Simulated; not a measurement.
# Sn5Se2S3: a closer look at a trial structure, part 3 of 4

Aim: for this structure of Sn5Se2S3, see whether it has a gap, which orbitals make up the states near it and how charge is shared, tighten the relaxation and test it by its phonons.

DFT PBE, scalar-relativistic, plane waves, PAW.

### 5 Tight relaxation for the response runs, on the response runs' mesh and smearing

input.yaml reads:

```yaml
crystal:
  lattice:
    - [-2.1010330811, 2.1010330811, 14.8301464668]
    - [2.1010330811, -2.1010330811, 14.8301464668]
    - [2.1010330811, 2.1010330811, -14.8301464668]
  atoms:
    - { symbol: Sn, position: [0.6971792487, 0.6971792487, 0.0] }
    - { symbol: Sn, position: [0.3028207513, 0.3028207513, 0.0] }
    - { symbol: Sn, position: [0.9024140666, 0.9024140666, 0.0] }
    - { symbol: Sn, position: [0.5, 0.5, 0.0] }
    - { symbol: Sn, position: [0.0975859334, 0.0975859334, 0.0] }
    - { symbol: Se, position: [0.8006662197, 0.8006662197, 0.0] }
    - { symbol: Se, position: [0.1993337803, 0.1993337803, 0.0] }
    - { symbol: S, position: [0.4016526348, 0.4016526348, 0.0] }
    - { symbol: S, position: [0.0, 0.0, 0.0] }
    - { symbol: S, position: [0.5983473652, 0.5983473652, 0.0] }
basis:
  ecutwfc: 420
kpoints:
  mp_grid: { grid: [12, 12, 12] }
hamiltonian:
  xc: pbe
scf:
  occupations: { method: gaussian, width: 0.01 }
output:
  forces: true
  stress: true
  eigenvalues: true
relax:
  adjacent_minimum: "off"
  f_tol: 0.001
  max_steps: 60
  cell: { stress_tol: 0.01 }
```

Command:

```sh
$ dft run input.yaml --threads 4 --pin off --max-ram 8192MiB --backend cpu --events-out ev --progress --plain --runs-dir out
```

What it wrote:

```text
Warning: RAYON_NUM_THREADS=4 ignored (pool sized by the plan → 4); use --threads N
basis.fft_grid_basis auto: the FFT boxes are laid along the combinations [[1, 0, 1], [0, 1, 1], [0, 0, 1]] of the cell's own vectors, 4.202, 4.202 and 15.125 Å long. The dense box has 30×30×108 points. Along the cell's own vectors, as sized, it would have 108×108×108, 12.96 times as many. Of the 16 symmetry operations that the crystal satisfies within crystal.symmetry.tolerance (time reversal apart; of a slab, those that keep its plane) the dense box along the cell's own vectors carries 16, and the one as laid loses 12 of those. basis.fft_grid_basis: typed keeps the cell's own vectors: state it where this run's energies or levels are differenced outside the engine with another run's, or held beside a run that keeps those vectors.
[... 10 set-up lines as earlier in the session ...]
Crystal: 10 atoms, lattice volume = 261.861 Å³
Basis set: ecut = 420 eV, 5029 PW (Γ), FFT grids on a1+a3, a2+a3, a3, exchange–correlation on 60×60×216 points (8 copies of the dense FFT grid, shifted against one another)
Bands: 72, of which v1, the nominal top of the filled ones, is band 60 counted from 1 (59 counted from 0)
[... 2 set-up lines as earlier in the session ...]
k-points: 163 of 1728
[... 10 set-up lines as earlier in the session ...]
SCF iter   1: F=—  HF=-43769.527718 eV  |F-HF|=—  |Δ(HF+E_count)|=         —  Δρ=8.31e-4  dr2=1.34e-2  ethr=1.77e-3  ⟨swp⟩=6.3  Hψ=44895  notcnv=0  defer=16
preconditioner: auto → Resta (q_TF=auto, 2.396 Å⁻¹)  ε∞=3.0  [insulator: Δε(μ)=0.115 eV  Ē_g=16.275 eV  σ=0.010 eV  W_gap=1.00  n_scr=62 (ndim 8)  ℏωp=22.9 eV  f_vac=0.004  D(μ)=0.00/eV (n_scr^D=0)  ε∞_Penn≈3.0]
SCF iter   2: F=—  HF=-43769.523086 eV  |F-HF|=—  |Δ(HF+E_count)|=   4.63e-3  Δρ=6.01e-4  dr2=1.24e-3  ethr=1.11e-5  ⟨swp⟩=3.2  Hψ=23031  notcnv=0  defer=950
SCF iter   3: F=—  HF=-43769.523003 eV  |F-HF|=—  |Δ(HF+E_count)|=   8.27e-5  Δρ=2.54e-4  dr2=2.96e-4  ethr=1.03e-6  ⟨swp⟩=2.6  Hψ=20913  notcnv=0  defer=950
SCF iter   4: F=—  HF=-43769.523028 eV  |F-HF|=—  |Δ(HF+E_count)|=   2.45e-5  Δρ=6.10e-5  dr2=1.02e-5  ethr=2.46e-7  ⟨swp⟩=2.0  Hψ=14279  notcnv=0  defer=950
SCF iter   5: F=—  HF=-43769.523215 eV  |F-HF|=—  |Δ(HF+E_count)|=   1.87e-4  Δρ=1.64e-5  dr2=1.09e-6  ethr=8.50e-9  ⟨swp⟩=2.0  Hψ=20566  notcnv=0  defer=950
SCF iter   6: F=—  HF=-43769.523215 eV  |F-HF|=—  |Δ(HF+E_count)|=   3.03e-7  Δρ=6.67e-6  dr2=1.27e-7  ethr=9.08e-10  ⟨swp⟩=2.0  Hψ=20566  notcnv=0  defer=950
SCF iter   7: F=-43769.523216 eV  HF=-43769.523216 eV  |F-HF|=6.65e-9  |Δ(HF+E_count)|=   2.40e-7  Δρ=2.18e-6  dr2=1.38e-8  ethr=8.33e-11  ⟨swp⟩=10.5  Hψ=53978  notcnv=0
SCF 1 converged in 7 iterations: F = -43769.523216 eV  dr2 = 1.38e-8
relax step   1: F+E_penalty+E_count = -43769.52321568 eV  Δ(F+E_penalty+E_count) = +0.000e0 eV  max|allowed force component| = 5.240e-3 eV/Å  Δτ_max = 0.0000 Å  P = -0.003 GPa  Ω = 261.861 Å³  (7 SCF iters, dr2 threshold 1.00e-7 eV, accepted)
Crystal: 10 atoms, lattice volume = 261.833 Å³
Initial density: handed on by an earlier stage of this run
Initial wavefunctions: those handed on with the density
iter 1 solved again at ethr=4.23e-9 eV; its pass at ethr=3.10e-3 eV (dr2=5.08e-6 eV) is discarded
SCF iter   1: F=—  HF=-43769.522976 eV  |F-HF|=—  |Δ(HF+E_count)|=         —  Δρ=3.94e-5  dr2=5.26e-6  ethr=4.23e-9  ⟨swp⟩=3.0  Hψ=50506  notcnv=0
preconditioner: auto → Resta (q_TF=auto, 2.396 Å⁻¹)  ε∞=3.0  [insulator: Δε(μ)=0.105 eV  Ē_g=16.275 eV  σ=0.010 eV  W_gap=1.00  n_scr=62 (ndim 8)  ℏωp=22.9 eV  f_vac=0.004  D(μ)=0.00/eV (n_scr^D=0)  ε∞_Penn≈3.0]
SCF iter   2: F=—  HF=-43769.523244 eV  |F-HF|=—  |Δ(HF+E_count)|=   2.69e-4  Δρ=2.16e-5  dr2=1.45e-6  ethr=4.23e-9  ⟨swp⟩=2.0  Hψ=13454  notcnv=0
SCF iter   3: F=—  HF=-43769.523244 eV  |F-HF|=—  |Δ(HF+E_count)|=   3.08e-8  Δρ=4.81e-6  dr2=9.60e-8  ethr=1.21e-9  ⟨swp⟩=2.0  Hψ=14354  notcnv=0
SCF iter   4: F=—  HF=-43769.523244 eV  |F-HF|=—  |Δ(HF+E_count)|=  8.37e-10  Δρ=1.11e-6  dr2=5.70e-9  ethr=8.00e-11  ⟨swp⟩=2.0  Hψ=19142  notcnv=0
iter 5 did not close the SCF: its close was put off for the readings that it lacked (scf_convergence_deferred on its scf_iter line)
SCF iter   5: F=-43769.523244 eV  HF=-43769.523244 eV  |F-HF|=2.76e-10  |Δ(HF+E_count)|=   1.57e-9  Δρ=3.52e-7  dr2=7.08e-10  ethr=4.75e-12  ⟨swp⟩=2.0  Hψ=21514  notcnv=0
SCF iter   6: F=-43769.523244 eV  HF=-43769.523244 eV  |F-HF|=1.46e-11  |Δ(HF+E_count)|=  1.60e-10  Δρ=1.37e-7  dr2=7.64e-11  ethr=1.00e-12  ⟨swp⟩=4.2  Hψ=47302  notcnv=0
the search or the solves at the SCF's close seem to have found levels that the self-consistency loop had missed (the run counts 1). By its estimate they hold under 1e-12 electrons; where the run keeps them, the occupations were computed again with them
SCF 2 converged in 6 iterations: F = -43769.523244 eV  dr2 = 7.64e-11
relax step   2: F+E_penalty+E_count = -43769.52324447 eV  Δ(F+E_penalty+E_count) = -2.879e-5 eV  max|allowed force component| = 3.248e-3 eV/Å  Δτ_max = 0.0011 Å  P = +0.002 GPa  Ω = 261.833 Å³  energy of the carried Pulay correction = +3.953e-6 eV  (6 SCF iters, dr2 threshold 1.72e-9 eV, accepted)
Crystal: 10 atoms, lattice volume = 261.890 Å³
iter 1 solved again at ethr=2.56e-8 eV; its pass at ethr=3.10e-3 eV (dr2=3.08e-5 eV) is discarded
SCF iter   1: F=—  HF=-43769.523069 eV  |F-HF|=—  |Δ(HF+E_count)|=         —  Δρ=1.07e-4  dr2=3.12e-5  ethr=2.56e-8  ⟨swp⟩=3.2  Hψ=40208  notcnv=0  defer=2
preconditioner: auto → Resta (q_TF=auto, 2.396 Å⁻¹)  ε∞=3.0  [insulator: Δε(μ)=0.105 eV  Ē_g=16.274 eV  σ=0.010 eV  W_gap=1.00  n_scr=62 (ndim 8)  ℏωp=22.9 eV  f_vac=0.004  D(μ)=0.00/eV (n_scr^D=0)  ε∞_Penn≈3.0]
SCF iter   2: F=—  HF=-43769.523331 eV  |F-HF|=—  |Δ(HF+E_count)|=   2.62e-4  Δρ=5.20e-5  dr2=5.93e-6  ethr=2.56e-8  ⟨swp⟩=2.0  Hψ=12699  notcnv=0
SCF iter   3: F=—  HF=-43769.523246 eV  |F-HF|=—  |Δ(HF+E_count)|=   8.46e-5  Δρ=1.09e-5  dr2=7.51e-7  ethr=4.95e-9  ⟨swp⟩=2.0  Hψ=20844  notcnv=0
SCF iter   4: F=—  HF=-43769.523246 eV  |F-HF|=—  |Δ(HF+E_count)|=   3.37e-8  Δρ=3.55e-6  dr2=5.31e-8  ethr=6.26e-10  ⟨swp⟩=2.9  Hψ=21187  notcnv=0
SCF iter   5: F=—  HF=-43769.523246 eV  |F-HF|=—  |Δ(HF+E_count)|=   7.14e-9  Δρ=8.98e-7  dr2=2.31e-9  ethr=4.42e-11  ⟨swp⟩=2.0  Hψ=18863  notcnv=0
SCF iter   6: F=-43769.523246 eV  HF=-43769.523246 eV  |F-HF|=1.09e-10  |Δ(HF+E_count)|=  8.95e-10  Δρ=2.70e-7  dr2=1.95e-10  ethr=1.00e-12  ⟨swp⟩=8.3  Hψ=54188  notcnv=0
SCF 3 converged in 6 iterations: F = -43769.523246 eV  dr2 = 1.95e-10
relax step   3: F+E_penalty+E_count = -43769.52324623 eV  Δ(F+E_penalty+E_count) = -1.760e-6 eV  max|allowed force component| = 1.991e-3 eV/Å  Δτ_max = 0.0026 Å  P = -0.007 GPa  Ω = 261.890 Å³  energy of the carried Pulay correction = -4.085e-6 eV  (6 SCF iters, dr2 threshold 6.60e-10 eV, accepted)
Crystal: 10 atoms, lattice volume = 261.843 Å³
iter 1 solved again at ethr=4.23e-9 eV; its pass at ethr=3.10e-3 eV (dr2=5.07e-6 eV) is discarded
SCF iter   1: F=—  HF=-43769.522992 eV  |F-HF|=—  |Δ(HF+E_count)|=         —  Δρ=3.25e-5  dr2=5.04e-6  ethr=4.23e-9  ⟨swp⟩=2.5  Hψ=45039  notcnv=0
SCF iter   2: F=—  HF=-43769.523256 eV  |F-HF|=—  |Δ(HF+E_count)|=   2.65e-4  Δρ=1.57e-5  dr2=7.43e-7  ethr=4.20e-9  ⟨swp⟩=2.0  Hψ=12518  notcnv=0
SCF iter   3: F=—  HF=-43769.523256 eV  |F-HF|=—  |Δ(HF+E_count)|=   1.07e-7  Δρ=3.71e-6  dr2=1.05e-7  ethr=6.19e-10  ⟨swp⟩=2.1  Hψ=16977  notcnv=0
SCF iter   4: F=—  HF=-43769.523256 eV  |F-HF|=—  |Δ(HF+E_count)|=   1.51e-9  Δρ=1.28e-6  dr2=8.19e-9  ethr=8.71e-11  ⟨swp⟩=2.2  Hψ=14411  notcnv=0
SCF iter   5: F=—  HF=-43769.523256 eV  |F-HF|=—  |Δ(HF+E_count)|=  7.64e-10  Δρ=3.82e-7  dr2=4.23e-10  ethr=6.82e-12  ⟨swp⟩=2.1  Hψ=19064  notcnv=0
SCF iter   6: F=-43769.523256 eV  HF=-43769.523256 eV  |F-HF|=7.28e-12  |Δ(HF+E_count)|=  2.04e-10  Δρ=1.08e-7  dr2=4.36e-11  ethr=1.00e-12  ⟨swp⟩=7.0  Hψ=49366  notcnv=0
SCF 4 converged in 6 iterations: F = -43769.523256 eV  dr2 = 4.36e-11
relax step   4: F+E_penalty+E_count = -43769.52325629 eV  Δ(F+E_penalty+E_count) = -1.006e-5 eV  max|allowed force component| = 9.860e-4 eV/Å  Δτ_max = 0.0008 Å  P = +0.001 GPa  Ω = 261.843 Å³  energy of the carried Pulay correction = +2.556e-6 eV  (6 SCF iters, dr2 threshold 2.48e-10 eV, accepted)
Initial wavefunctions: pseudopotential atomic-orbital guess (no wavefunctions were taken with the density)
iter 1 solved again at ethr=1.66e-7 eV; its pass at ethr=3.10e-3 eV (dr2=1.99e-4 eV) is discarded
SCF iter   1: F=—  HF=-43769.523072 eV  |F-HF|=—  |Δ(HF+E_count)|=         —  Δρ=1.59e-6  dr2=4.76e-9  ethr=1.66e-7  ⟨swp⟩=3.7  Hψ=74812  notcnv=0
eigensolver tolerance schedule: the retry pair's looser diagonalisation over-reported the residual by 41766.99 of it (diagonalisation noise at an unbounded share of the residual, at the tolerance the schedule requests for it); recorded, not acted on — ethr = c·dr2/N_el stays at c = 1.0e-1
SCF iter   2: F=—  HF=-43769.523253 eV  |F-HF|=—  |Δ(HF+E_count)|=   1.80e-4  Δρ=9.30e-7  dr2=1.58e-9  ethr=3.96e-12  ⟨swp⟩=3.9  Hψ=31884  notcnv=0
SCF iter   3: F=—  HF=-43769.523253 eV  |F-HF|=—  |Δ(HF+E_count)|=  4.87e-10  Δρ=6.06e-7  dr2=7.09e-10  ethr=1.31e-12  ⟨swp⟩=2.0  Hψ=19834  notcnv=0
SCF iter   4: F=—  HF=-43769.523253 eV  |F-HF|=—  |Δ(HF+E_count)|=  1.96e-10  Δρ=3.25e-7  dr2=1.99e-10  ethr=1.00e-12  ⟨swp⟩=1.0  Hψ=11736  notcnv=0
SCF iter   5: F=—  HF=-43769.523253 eV  |F-HF|=—  |Δ(HF+E_count)|=  4.37e-11  Δρ=1.78e-7  dr2=6.36e-11  ethr=1.00e-12  ⟨swp⟩=1.0  Hψ=11736  notcnv=0
SCF iter   6: F=—  HF=-43769.523253 eV  |F-HF|=—  |Δ(HF+E_count)|=    0.00e0  Δρ=9.12e-8  dr2=1.50e-11  ethr=1.00e-12  ⟨swp⟩=1.0  Hψ=11736  notcnv=0
SCF iter   7: F=—  HF=-43769.523253 eV  |F-HF|=—  |Δ(HF+E_count)|=  7.28e-12  Δρ=4.68e-8  dr2=4.18e-12  ethr=1.00e-12  ⟨swp⟩=1.0  Hψ=11736  notcnv=0
iter 8 did not close the SCF: its close was put off for the readings that it lacked (scf_convergence_deferred on its scf_iter line)
SCF iter   8: F=-43769.523253 eV  HF=-43769.523253 eV  |F-HF|=2.18e-11  |Δ(HF+E_count)|=  1.46e-11  Δρ=2.75e-8  dr2=1.45e-12  ethr=1.00e-12  ⟨swp⟩=1.0  Hψ=11736  notcnv=0
iter 9 did not close the SCF: its close was put off for the readings that it lacked (scf_convergence_deferred on its scf_iter line)
SCF iter   9: F=-43769.523253 eV  HF=-43769.523253 eV  |F-HF|=2.18e-11  |Δ(HF+E_count)|=  1.46e-11  Δρ=2.12e-8  dr2=8.45e-13  ethr=1.00e-12  ⟨swp⟩=1.0  Hψ=11736  notcnv=0
iter 10 did not close the SCF: its close was put off for the readings that it lacked (scf_convergence_deferred on its scf_iter line)
SCF iter  10: F=-43769.523253 eV  HF=-43769.523253 eV  |F-HF|=0.00e0  |Δ(HF+E_count)|=  7.28e-12  Δρ=4.55e-10  dr2=6.53e-16  ethr=1.00e-12  ⟨swp⟩=1.0  Hψ=11736  notcnv=0
iter 11 did not close the SCF: its close was put off for the readings that it lacked (scf_convergence_deferred on its scf_iter line)
SCF iter  11: F=-43769.523253 eV  HF=-43769.523253 eV  |F-HF|=2.18e-11  |Δ(HF+E_count)|=  1.46e-11  Δρ=2.13e-10  dr2=1.63e-16  ethr=1.00e-12  ⟨swp⟩=1.0  Hψ=11736  notcnv=0
SCF iter  12: F=-43769.523253 eV  HF=-43769.523253 eV  |F-HF|=0.00e0  |Δ(HF+E_count)|=  7.28e-12  Δρ=9.41e-11  dr2=4.58e-17  ethr=1.00e-12  ⟨swp⟩=2.8  Hψ=34560  notcnv=0
SCF 5 converged in 12 iterations: F = -43769.523253 eV  dr2 = 4.58e-17
relax step   5: F+E_penalty+E_count = -43769.52325275 eV  Δ(F+E_penalty+E_count) = +3.541e-6 eV  max|allowed force component| = 9.860e-4 eV/Å  Δτ_max = 0.0000 Å  P = +0.001 GPa  Ω = 261.843 Å³  stress off target by 1.96e-3 GPa  SCF on the basis re-selected at this cell (its energy is not comparable with the rows above)  (12 SCF iters)
basis re-selected at this cell: Δ(F+E_penalty+E_count) = +3.541e-6 eV, ΔP = +0.000 GPa vs the last step (what re-selecting the basis moved, of the pressure what is left beyond the Pulay correction that the steps carried, after the strain that the cell walked since its last selection, with what the two solves' SCF thresholds leave and, on support functions, any second-order correction that the steps lacked; it is no measure of the basis error at this ecutwfc). This SCF's stress stands 1.96e-3 GPa from its target on what of the cell is left free (relax.cell.stress_tol is 1.00e-2 GPa) and its largest allowed force component is 9.86e-4 eV/Å (relax.f_tol is 1.00e-3 eV/Å): within both
SCF converged after 12 iterations
Free energy (F): -43769.523253 eV
Harris-Foulkes:  -43769.523253 eV  (|F-HF|=0.00e0)
Internal energy: -43769.523253 eV  (E = F + TS)
E sigma→0 (E₀):  -43769.523253 eV
Fermi energy:    8.708145 eV
--- Per-component energies (eV) ---
  E_band       = -1295.561503
  E_kinetic    = 1476.657746
  E_local      = -11589.179131  (includes V_loc(G=0)·N_el)
  E_nonlocal   = -1270.741707
  E_hartree    = 6173.928109
  E_xc         = -2415.722448
  E_vxc        = -940.400100  (∫ρ·V_xc dr)
  E_paw        = -26284.337507  (= ΣΔE_a)
  E_vpaw       = -1319.753388  (= ΣTr[D̂ρ^β])
  E_aug_tail   = -0.001140  (compensation charges beyond the density's cutoff)
  E_ewald      = -9860.127174
  E_smearing   = -0.000000  (= −TS)
  E_closure    = 0.000000  (closes the sum)
  Σ components = -43769.523253   (vs F -43769.523253, Δ=0.00e0)
--- Forces (eV/Å), atoms counted from 1 ---
  atom   1  Sn    -0.00000000     0.00000000    -0.00027975
  atom   2  Sn    -0.00000000     0.00000000     0.00027975
  atom   3  Sn    -0.00000000     0.00000000     0.00098597
  atom   4  Sn    -0.00000000     0.00000000    -0.00000000
  atom   5  Sn     0.00000000     0.00000000    -0.00098597
  atom   6  Se    -0.00000000     0.00000000    -0.00034810
  atom   7  Se    -0.00000000     0.00000000     0.00034810
  atom   8  S     -0.00000000     0.00000000    -0.00012655
  atom   9  S     -0.00000000     0.00000000     0.00000000
  atom  10  S     -0.00000000    -0.00000000     0.00012655
  max |Σ_I F_I| component: 4.61e-19 eV/Å
--- Stress (GPa, compression-positive) ---
        0.001964       0.000000      -0.000000
        0.000000       0.001964       0.000000
       -0.000000       0.000000       0.000417
  P = ⅓ Tr σ = 0.0014 GPa (0.014 kbar)
--- Band table (eV; the first three rows and the last of 163) ---
  k-point 0: bands = ["-39.1345", "-39.1345", "-39.1327", "-39.1327", "-39.1266", "-39.1266", "-39.1266", "-39.1266", "-39.1264", "-39.1263", "-13.2494", "-13.2396", "-13.2314", "-13.2274", "-13.2274", "-13.2021", "-13.2019", "-13.1947", "-13.1933", "-13.1839", "-13.1836", "-13.1819", "-13.1819", "-13.1804", "-13.1804", "-13.0796", "-13.0676", "-13.0572", "-13.0550", "-13.0550", "-13.0547", "-13.0477", "-13.0477", "-13.0475", "-13.0448", "-5.3025", "-4.9113", "-4.8863", "-4.2206", "-4.0308", "2.0053", "2.0187", "2.3258", "2.3756", "3.4925", "4.1035", "4.1329", "4.8266", "4.8266", "4.9548", "4.9548", "5.6160", "5.6160", "5.6344", "5.6344", "6.1084", "6.1664", "6.1664", "7.3769", "7.5145", "10.1120", "10.1273", "11.7575", "11.7612", "12.7305", "12.7305", "12.7429", "12.7429", "12.8916", "12.9664", "12.9745", "13.0413"]
  k-point 1: bands = ["-39.1345", "-39.1345", "-39.1327", "-39.1327", "-39.1266", "-39.1266", "-39.1266", "-39.1266", "-39.1264", "-39.1263", "-13.2479", "-13.2383", "-13.2325", "-13.2277", "-13.2275", "-13.2006", "-13.2004", "-13.1935", "-13.1926", "-13.1849", "-13.1847", "-13.1822", "-13.1820", "-13.1810", "-13.1806", "-13.0781", "-13.0669", "-13.0560", "-13.0550", "-13.0549", "-13.0533", "-13.0497", "-13.0478", "-13.0476", "-13.0460", "-5.2351", "-4.8549", "-4.8315", "-4.1986", "-4.0159", "1.8043", "1.8186", "2.0732", "2.1107", "3.1391", "3.9992", "4.0660", "4.6711", "4.7846", "5.4555", "5.4770", "5.4973", "5.6199", "5.9294", "5.9717", "6.0537", "6.0748", "6.6911", "7.5158", "7.6436", "9.9755", "10.0029", "11.7657", "11.8671", "11.9119", "11.9740", "11.9892", "12.4018", "12.4055", "12.4056", "12.5254", "12.8785"]
  k-point 2: bands = ["-39.1345", "-39.1345", "-39.1326", "-39.1326", "-39.1266", "-39.1266", "-39.1266", "-39.1266", "-39.1263", "-39.1263", "-13.2437", "-13.2370", "-13.2340", "-13.2286", "-13.2279", "-13.1964", "-13.1963", "-13.1908", "-13.1907", "-13.1877", "-13.1876", "-13.1828", "-13.1825", "-13.1823", "-13.1811", "-13.0743", "-13.0650", "-13.0564", "-13.0546", "-13.0538", "-13.0509", "-13.0497", "-13.0495", "-13.0493", "-13.0479", "-5.0415", "-4.6954", "-4.6778", "-4.1416", "-3.9801", "1.4545", "1.4805", "1.6142", "1.6393", "2.5445", "4.1139", "4.2229", "4.2895", "4.3708", "5.1258", "5.1563", "5.7111", "5.7679", "6.4114", "6.4442", "6.6503", "6.9590", "7.4554", "8.0953", "8.1189", "9.6012", "9.6443", "10.2747", "10.5029", "10.5060", "10.8275", "10.8867", "12.1677", "12.1978", "12.3517", "12.6902", "12.7292"]
  k-point 162: bands = ["-39.1345", "-39.1345", "-39.1327", "-39.1327", "-39.1266", "-39.1266", "-39.1266", "-39.1266", "-39.1264", "-39.1263", "-13.2494", "-13.2396", "-13.2314", "-13.2274", "-13.2274", "-13.2021", "-13.2019", "-13.1945", "-13.1934", "-13.1839", "-13.1836", "-13.1819", "-13.1819", "-13.1804", "-13.1804", "-13.0796", "-13.0676", "-13.0572", "-13.0550", "-13.0550", "-13.0547", "-13.0477", "-13.0477", "-13.0475", "-13.0448", "-5.2591", "-5.1121", "-4.5986", "-4.4261", "-3.9556", "1.9244", "1.9284", "2.5812", "2.9423", "2.9863", "3.1036", "4.7655", "4.7655", "5.1894", "5.1894", "5.2316", "5.2316", "5.8626", "5.8812", "5.9548", "5.9548", "6.0569", "6.0569", "6.6526", "7.0330", "11.3015", "11.4283", "11.4380", "11.6096", "11.6423", "12.2008", "12.2089", "12.7100", "12.7100", "12.7672", "12.7672", "13.1199"]
--- Relaxed structure (4 steps of the walk, 4 accepted, 1 SCFs on fresh bases) ---
  F+E_penalty+E_count = -43769.52325275 eV   max|allowed force component| = 9.860e-4 eV/Å   (the final SCF, on the basis selected at the relaxed cell)
  cell:  # Å, volume = 261.8429 Å³
    - [-2.1010160235450765, 2.1010160235450765, 14.82935051659639]
    - [2.1010160235450765, -2.1010160235450765, 14.82935051659639]
    - [2.1010160235450765, 2.1010160235450765, -14.82935051659639]
  atoms:
    - { symbol: Sn, position: [0.6970790257605041, 0.6970790257605041, 3.895997851767368e-36] }
    - { symbol: Sn, position: [0.30292097423949593, 0.30292097423949593, 6.920287329744952e-37] }
    - { symbol: Sn, position: [0.9023441789645495, 0.9023441789645495, 3.731415183192381e-36] }
    - { symbol: Sn, position: [0.5, 0.5, -3.837931131020599e-36] }
    - { symbol: Sn, position: [0.09765582103545047, 0.09765582103545047, 4.9296547776708615e-36] }
    - { symbol: Se, position: [0.8007321764714844, 0.8007321764714844, 2.6753240663883704e-36] }
    - { symbol: Se, position: [0.19926782352851555, 0.19926782352851555, -1.0861316157139002e-36] }
    - { symbol: S, position: [0.40157571479640414, 0.40157571479640414, 4.2012582247991236e-36] }
    - { symbol: S, position: [3.1984744825298874e-22, 3.1984744825297896e-22, -5.827585138142901e-36] }
    - { symbol: S, position: [0.5984242852035959, 0.5984242852035959, 3.6989135229425426e-36] }
```

Run time: 3.4 min. Hardware: 4 threads of AMD EPYC 7R43 (Zen 3), shared host; peak memory 2.2 GiB.

Step by step:

| step | E - E(step 1) (eV/cell) | largest force component (eV/Å) | pressure (GPa) | volume (Å³) |
| --- | --- | --- | --- | --- |
| 1 | 0.0000 | 0.0052 | 0.00 | 261.86 |
| 2 | 0.0000 | 0.0032 | 0.00 | 261.83 |
| 3 | 0.0000 | 0.0020 | -0.01 | 261.89 |
| 4 | 0.0000 | 0.0010 | 0.00 | 261.84 |
| 5 | 0.0000 | 0.0010 | 0.00 | 261.84 |

Step 1 is the start. Step 5 repeats the geometry before it on a plane-wave basis chosen anew for that cell, so its energy need not be comparable with the rows above.

Lengths and angles in the start's conventional setting:

|  | before | after | change |
| --- | --- | --- | --- |
| a (Å) | 4.202 | 4.202 | 0.0 % |
| b (Å) | 4.202 | 4.202 | 0.0 % |
| c (Å) | 29.660 | 29.659 | 0.0 % |
| volume (Å³/atom) | 26.19 | 26.18 | 0.0 % |
| shortest distance (Å) | 2.894 | 2.896 | +0.1 % |
| space group (0.01 Å) | I4/mmm | I4/mmm | same |

Forces and stress were held to the start's 16 operations: a distortion of lower symmetry was not tested.

(Continued in part 4 of 4.)
